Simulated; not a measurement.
**GaP: a line through a two-coordinate scan**

How does the energy of GaP (R-3m, No. 166; 12 atoms in the cell) vary with slide along a2, at slide along a1 = 0.167?

Method: DFT LDA, scalar-relativistic, plane waves, PAW.

7 further runs of the same task are left out: 7 set aside as unsound or not needed. Runs told in other sessions of the task aren't counted.

## Step 1: The structure to begin with

It takes space group R-3m (No. 166, trigonal). Conventional cell: a = 3.795 Å, b = 3.795 Å, c = 18.901 Å, α = 90.00°, β = 90.00°, γ = 120.00°. Ga (site symmetry 3m) has 3 P at 2.35 Å and 1 Ga at 2.42 Å in its first shell of neighbours. Around P (site symmetry 3m) lie 1 P at 2.19 Å and 3 Ga at 2.35 Å.

Structure file:

```
Ga P
1.0
     1.89727    1.09539    6.30049
    -1.89727    1.09539    6.30049
     0.00000   -2.19077    6.30049
Ga P
2 2
Direct
  0.43598 0.43598 0.43598
  0.56402 0.56402 0.56402
  0.05804 0.05804 0.05804
  0.94196 0.94196 0.94196
```

It goes back to an entry of the Materials Project, which need not be the stable form.

It is the result of an earlier relaxation at this level (volume 19.64 Å³/atom; gap on the mesh: 0.74 eV).

## Step 2: Plan of the line

Gamma surface: rigid slide across a plane, one fault a cell; the plane is (0 0 1) of the conventional cell, and the faces at the cut hold P and P.

The axes are (1) slide along a1: 12 values from 0.000 to 0.917, periodic; (2) slide along a2: 12 values from 0.000 to 0.917, periodic.

Nothing else is relaxed (rigid halves, spacing across the cut fixed). Energies count from the perfect crystal. Points are written as (first, second).

The two vectors of the plane (Å): (-1.897, -3.286, 0.000); (1.897, -3.286, 0.000).

## Step 3: Point (2/12, 2/12) of the map's two axes

The input, input.yaml:

```yaml
crystal:
  lattice:
    - [-1.8972662909, -3.2861616113, 0.0]
    - [1.8972662909, -3.2861616113, 0.0]
    - [0.0, -1.0953872038, 18.9014731021]
  atoms:
    - { symbol: Ga, position: [0.9828952601, 0.9828952601, 0.1026284396] }
    - { symbol: Ga, position: [0.2606730378, 0.2606730378, 0.4359617729] }
    - { symbol: Ga, position: [0.5384508156, 0.5384508156, 0.7692951062] }
    - { symbol: Ga, position: [0.9615547399, 0.9615547399, 0.2306715604] }
    - { symbol: Ga, position: [0.2393325177, 0.2393325177, 0.5640048938] }
    - { symbol: Ga, position: [0.5171102955, 0.5171102955, 0.8973382271] }
    - { symbol: P, position: [0.8792191507, 0.8792191507, 0.7246850955] }
    - { symbol: P, position: [0.3236635952, 0.3236635952, 0.0580184288] }
    - { symbol: P, position: [0.601441373, 0.601441373, 0.3913517622] }
    - { symbol: P, position: [0.8985641826, 0.8985641826, 0.6086149045] }
    - { symbol: P, position: [0.1763419604, 0.1763419604, 0.9419482378] }
    - { symbol: P, position: [0.6207864048, 0.6207864048, 0.2752815712] }
basis:
  ecutwfc: 420
kpoints:
  mp_grid: { grid: [8, 8, 2] }
hamiltonian:
  xc: lda
  pseudopotentials: { kind: paw, paw: { folder: soft_1 } }
scf:
  occupations: { method: gaussian, width: 0.05 }
output:
  forces: true
  stress: true
  eigenvalues: true
```

The run is started by

```console
$ dft run input.yaml --threads 2 --pin off --max-ram 4096MiB --backend cpu --events-out ev --progress --plain --runs-dir out
```

What it wrote, shortened:

```text
Warning: <dir> the record states the generating functional pbe (its physics header spells it `PBE`), which answers neither for hamiltonian.xc's functional nor for the lda family's — results may be inconsistent (PPs are generated against a specific XC)
[...]
Warning: RAYON_NUM_THREADS=2 ignored (pool sized by the plan → 2); use --threads N
[...]
Pseudopotentials: kind: paw
Pseudopotential: Ga, paw, valence charge 13, recommended cutoff 420 eV (normal), <dir>
Pseudopotential: P, paw, valence charge 5, recommended cutoff 420 eV (normal), <dir>
Functional definition: SPW92
[...]
Crystal: 12 atoms, lattice volume = 235.691 Å³
Basis set: ecut = 420 eV, 4603 PW (Γ)
Bands: 66, of which v1, the nominal top of the filled ones, is band 54 counted from 1 (53 counted from 0)
Symmetry: 4 space group operations
Space group: C2/m (ITA 12), of the structure as read, at distance tolerance 6.2e-5 Å
k-points: 42 of 128
[...]
SCF iter   1: F=—  HF=-26601.605897 eV  |F-HF|=—  |Δ(HF+E_count)|=         —  Δρ=4.38e-2  dr2=4.55e0  ethr=3.10e-3  ⟨swp⟩=8.4  Hψ=11995  notcnv=0  defer=19
[...]
SCF iter  10: F=-26600.348153 eV  HF=-26600.348153 eV  |F-HF|=3.46e-8  |Δ(HF+E_count)|=   2.41e-8  Δρ=2.78e-6  dr2=1.17e-8  ethr=9.26e-11  ⟨swp⟩=5.0  Hψ=10242  notcnv=0
[...]
SCF converged after 10 iterations
Free energy (F): -26600.348153 eV
[...]
E sigma→0 (E₀):  -26600.347401 eV
Entropy (-TS):   -0.001504 eV (-0.125 meV/atom)
Fermi energy:    7.601656 eV
[...]
--- Forces (eV/Å), atoms counted from 1 ---
  atom   1  Ga     0.00000000    -0.04017169    -0.01401542
  atom   2  Ga     0.00000000    -0.01369229    -0.01677756
  atom   3  Ga     0.00000000    -0.17348205    -0.10668962
  atom   4  Ga     0.00000000     0.17348205     0.10668962
  atom   5  Ga     0.00000000     0.01369229     0.01677756
  atom   6  Ga     0.00000000     0.04017169     0.01401542
  atom   7  P      0.00000000     0.02836800     0.03790624
  atom   8  P      0.00000000     1.28364145    -0.72242219
[...]
--- Stress (GPa, compression-positive) ---
        0.393485      -0.000000      -0.000000
       -0.000000      -0.974802       3.097813
       -0.000000       3.097813      -0.421423
  P = ⅓ Tr σ = -0.3342 GPa (-3.342 kbar)
--- Band table (eV; the first three rows and the last of 42) ---
[...]
```

Wall time 11 s (2 threads of Intel Xeon 6975P-C (Granite Rapids), shared host); peak memory 0.78 GiB.

On the map this point reads 996 mJ/m².

## Step 4: Point (2/12, 3/12) of the map's two axes

The input, input.yaml:

```yaml
crystal:
  lattice:
    - [-1.8972662909, -3.2861616113, 0.0]
    - [1.8972662909, -3.2861616113, 0.0]
    - [0.1581055242, -1.3692340047, 18.9014731021]
  atoms:
    - { symbol: Ga, position: [0.9828952601, 0.9743428901, 0.1026284396] }
    - { symbol: Ga, position: [0.2606730378, 0.2243428901, 0.4359617729] }
    - { symbol: Ga, position: [0.5384508156, 0.4743428901, 0.7692951062] }
    - { symbol: Ga, position: [0.9615547399, 0.9423321099, 0.2306715604] }
    - { symbol: Ga, position: [0.2393325177, 0.1923321099, 0.5640048938] }
    - { symbol: Ga, position: [0.5171102955, 0.4423321099, 0.8973382271] }
    - { symbol: P, position: [0.8792191507, 0.8188287261, 0.7246850955] }
    - { symbol: P, position: [0.3236635952, 0.3188287261, 0.0580184288] }
    - { symbol: P, position: [0.601441373, 0.5688287261, 0.3913517622] }
    - { symbol: P, position: [0.8985641826, 0.8478462739, 0.6086149045] }
    - { symbol: P, position: [0.1763419604, 0.0978462739, 0.9419482378] }
    - { symbol: P, position: [0.6207864048, 0.5978462739, 0.2752815712] }
basis:
  ecutwfc: 420
kpoints:
  mp_grid: { grid: [8, 8, 2] }
hamiltonian:
  xc: lda
  pseudopotentials: { kind: paw, paw: { folder: soft_1 } }
scf:
  occupations: { method: gaussian, width: 0.05 }
output:
  forces: true
  stress: true
  eigenvalues: true
```

The run is started by

```console
$ dft run input.yaml --threads 2 --pin off --max-ram 4096MiB --backend cpu --events-out ev --progress --plain --runs-dir out
```

What it wrote, shortened:

```text
Warning: <dir> the record states the generating functional pbe (its physics header spells it `PBE`), which answers neither for hamiltonian.xc's functional nor for the lda family's — results may be inconsistent (PPs are generated against a specific XC)
[...]
Warning: RAYON_NUM_THREADS=2 ignored (pool sized by the plan → 2); use --threads N
[...]
[... 4 set-up lines as earlier in the session ...]
[...]
Crystal: 12 atoms, lattice volume = 235.691 Å³
Basis set: ecut = 420 eV, 4603 PW (Γ)
Bands: 66, of which v1, the nominal top of the filled ones, is band 54 counted from 1 (53 counted from 0)
Symmetry: 2 space group operations
Space group: P-1 (ITA 2), of the structure as read, at distance tolerance 6.2e-5 Å
k-points: 68 of 128
[...]
SCF iter   1: F=—  HF=-26601.157891 eV  |F-HF|=—  |Δ(HF+E_count)|=         —  Δρ=4.33e-2  dr2=4.45e0  ethr=3.10e-3  ⟨swp⟩=8.3  Hψ=19292  notcnv=0  defer=41
[...]
SCF iter  10: F=-26599.942402 eV  HF=-26599.942402 eV  |F-HF|=5.49e-9  |Δ(HF+E_count)|=   2.57e-7  Δρ=2.52e-6  dr2=1.27e-8  ethr=9.26e-11  ⟨swp⟩=13.7  Hψ=22942  notcnv=0
[...]
SCF converged after 10 iterations
Free energy (F): -26599.942402 eV
[...]
E sigma→0 (E₀):  -26599.941779 eV
Entropy (-TS):   -0.001247 eV (-0.104 meV/atom)
Fermi energy:    7.506269 eV
[...]
--- Forces (eV/Å), atoms counted from 1 ---
  atom   1  Ga     0.06734560     0.01408393    -0.10781431
  atom   2  Ga    -0.00008342    -0.00982915    -0.04964853
  atom   3  Ga    -0.00006085    -0.18470951    -0.16301743
  atom   4  Ga     0.00006085     0.18470951     0.16301743
  atom   5  Ga     0.00008342     0.00982915     0.04964853
  atom   6  Ga    -0.06734560    -0.01408393     0.10781431
  atom   7  P      0.00265913     0.02344192     0.09544008
  atom   8  P     -0.16325310     1.23516262    -0.40799762
[...]
--- Stress (GPa, compression-positive) ---
        0.247026       0.151378      -0.059359
        0.151378      -1.227849       3.229425
       -0.059359       3.229424       0.083728
  P = ⅓ Tr σ = -0.2990 GPa (-2.990 kbar)
--- Band table (eV; the first three rows and the last of 68) ---
[...]
```

It took 16 s on 2 threads of Intel Xeon 6975P-C (Granite Rapids), shared host; peak memory 1 GiB.

Energy on the map's scale: 1517 mJ/m².

## Step 5: Grid point (2/12, 4/12) of the map's two axes

The input, input.yaml:

```yaml
crystal:
  lattice:
    - [-1.8972662909, -3.2861616113, 0.0]
    - [1.8972662909, -3.2861616113, 0.0]
    - [0.3162110485, -1.6430808057, 18.9014731021]
  atoms:
    - { symbol: Ga, position: [0.9828952601, 0.9657905201, 0.1026284396] }
    - { symbol: Ga, position: [0.2606730378, 0.1880127424, 0.4359617729] }
    - { symbol: Ga, position: [0.5384508156, 0.4102349646, 0.7692951062] }
    - { symbol: Ga, position: [0.9615547399, 0.9231094799, 0.2306715604] }
    - { symbol: Ga, position: [0.2393325177, 0.1453317021, 0.5640048938] }
    - { symbol: Ga, position: [0.5171102955, 0.3675539243, 0.8973382271] }
    - { symbol: P, position: [0.8792191507, 0.7584383015, 0.7246850955] }
    - { symbol: P, position: [0.3236635952, 0.3139938571, 0.0580184288] }
    - { symbol: P, position: [0.601441373, 0.5362160793, 0.3913517622] }
    - { symbol: P, position: [0.8985641826, 0.7971283652, 0.6086149045] }
    - { symbol: P, position: [0.1763419604, 0.0193505874, 0.9419482378] }
    - { symbol: P, position: [0.6207864048, 0.5749061429, 0.2752815712] }
basis:
  ecutwfc: 420
kpoints:
  mp_grid: { grid: [8, 8, 2] }
hamiltonian:
  xc: lda
  pseudopotentials: { kind: paw, paw: { folder: soft_1 } }
scf:
  occupations: { method: gaussian, width: 0.05 }
output:
  forces: true
  stress: true
  eigenvalues: true
```

The run is started by

```console
$ dft run input.yaml --threads 2 --pin off --max-ram 4096MiB --backend cpu --events-out ev --progress --plain --runs-dir out
```

What it wrote, shortened:

```text
Warning: <dir> the record states the generating functional pbe (its physics header spells it `PBE`), which answers neither for hamiltonian.xc's functional nor for the lda family's — results may be inconsistent (PPs are generated against a specific XC)
[...]
Warning: RAYON_NUM_THREADS=2 ignored (pool sized by the plan → 2); use --threads N
[...]
[... 4 set-up lines as earlier in the session ...]
[...]
Crystal: 12 atoms, lattice volume = 235.691 Å³
Basis set: ecut = 420 eV, 4613 PW (Γ)
Bands: 66, of which v1, the nominal top of the filled ones, is band 54 counted from 1 (53 counted from 0)
[... 2 set-up lines as earlier in the session ...]
k-points: 68 of 128
[...]
SCF iter   1: F=—  HF=-26600.762100 eV  |F-HF|=—  |Δ(HF+E_count)|=         —  Δρ=4.24e-2  dr2=4.39e0  ethr=3.10e-3  ⟨swp⟩=8.2  Hψ=19292  notcnv=0  defer=47
[...]
SCF iter  14: F=-26599.584116 eV  HF=-26599.584116 eV  |F-HF|=1.01e-7  |Δ(HF+E_count)|=   3.19e-8  Δρ=3.76e-6  dr2=7.39e-8  ethr=9.26e-11  ⟨swp⟩=15.5  Hψ=24503  notcnv=0
[...]
SCF converged after 14 iterations
Free energy (F): -26599.584116 eV
[...]
E sigma→0 (E₀):  -26599.581726 eV
Entropy (-TS):   -0.004779 eV (-0.398 meV/atom)
Fermi energy:    7.461146 eV
[...]
--- Forces (eV/Å), atoms counted from 1 ---
  atom   1  Ga     0.14465409     0.06843981    -0.26260502
  atom   2  Ga     0.00348677    -0.00756647    -0.05248536
  atom   3  Ga    -0.04030319    -0.15630691    -0.20492430
  atom   4  Ga     0.04030319     0.15630691     0.20492430
  atom   5  Ga    -0.00348677     0.00756647     0.05248536
  atom   6  Ga    -0.14465409    -0.06843981     0.26260502
  atom   7  P      0.01266010     0.02665320     0.12806810
  atom   8  P     -0.14133393     0.78127723     0.06801189
[...]
--- Stress (GPa, compression-positive) ---
       -0.018975       0.205350       0.496073
        0.205350      -1.035082       2.459849
        0.496073       2.459849       0.449892
  P = ⅓ Tr σ = -0.2014 GPa (-2.014 kbar)
--- Band table (eV; the first three rows and the last of 68) ---
[...]
```

Wall time 20 s (2 threads of Intel Xeon 6975P-C (Granite Rapids), shared host); peak memory 0.99 GiB.

That is 1977 mJ/m² from the zero.

(Part 1 of 2 ends here.)
